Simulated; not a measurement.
Crystal: InPt.

```xyz
2
Lattice="1.5824 0.9136 4.3286 -1.5824 0.9136 4.3286 0.0000 -1.8272 4.3286" Properties=species:S:1:pos:R:3 pbc="T T T"
Pt    0.0000    0.0000    0.0000
In    0.0000    0.0000    6.4930
```

The cell comes from a database or a generator and needn't be the stable form of this composition.

Base run:

| Quantity | Value |
| --- | --- |
| Program | unnamed code |
| Functional | PBEsol |
| Potentials or basis | all-electron LAPW, scalar-relativistic |
| Cutoff | 254 eV (chosen from the basis error) |
| Basis error allowed | 0.001 eV/atom |
| k mesh | 10 × 10 × 10 |
| Occupations | fermi-dirac, width 0.05 eV |
| Spin | no spin polarisation |

Its results: pressure -6.8 GPa.

Problem. The run is repeated on the same cell with these changes: functional from PBEsol to LDA. What comes out?

Solution. Pressure -10.4 GPa.

LDA binds more tightly than PBEsol, so the same cell stands under less pressure.

Wall times with 2 atoms in the input: LDA band structure, 38 s; PBEsol band structure, 40 s. They ran on one thread of Arm Neoverse V2. This isn't a like-for-like benchmark. The hosts were shared with other jobs. The program was a development build.
